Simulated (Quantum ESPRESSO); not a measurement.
TaF3 in Quantum ESPRESSO: the effect of magnetic state

The system is TaF3.

```
CELL_PARAMETERS angstrom
3.90120 0.00000 0.00000
0.00000 3.90120 0.00000
0.00000 0.00000 3.90120
ATOMIC_POSITIONS crystal
Ta 0.00000 0.00000 0.00000
F 0.50000 0.00000 0.00000
F 0.00000 0.50000 0.00000
F 0.00000 0.00000 0.50000
```

Alike in all runs:

- Program: Quantum ESPRESSO 7.5
- Task: single point
- Functional: PBE
- Potentials or basis: SSSP 1.3 efficiency PBE
- Cutoff: 748 eV
- Density cutoff: 5987 eV
- k mesh: 5 × 5 × 5
- Occupations: gaussian, width 0.05 eV
- Hubbard terms: Ta d U = 5 eV

```tsv
magnetic state	spin	starting moments	fixed moment	pressure (GPa)
nm	no spin polarisation	-	-	28.5
nm_spin	collinear spin, zero start	[0.0, 0.0, 0.0, 0.0] μB	0 μB	28.5
fm	collinear spin, ferromagnetic start	[2.0, 0.0, 0.0, 0.0] μB	-	?
```

Problem. What does the run with magnetic state fm give?

Solution. Pressure 34.9 GPa.

Caveats: the pressure on the cell as given is tens of GPa; U without spin polarisation on a metal has little footing (some runs); the total moment is fixed, so each spin has its own Fermi level (some runs).

Time and hardware: 3 timed runs behind this (PBE+U single point; inputs of 4 atoms) took 12 to 22 s of wall time each, on 2 MPI ranks of Arm Neoverse V2. The hosts were shared, so the times are rough.
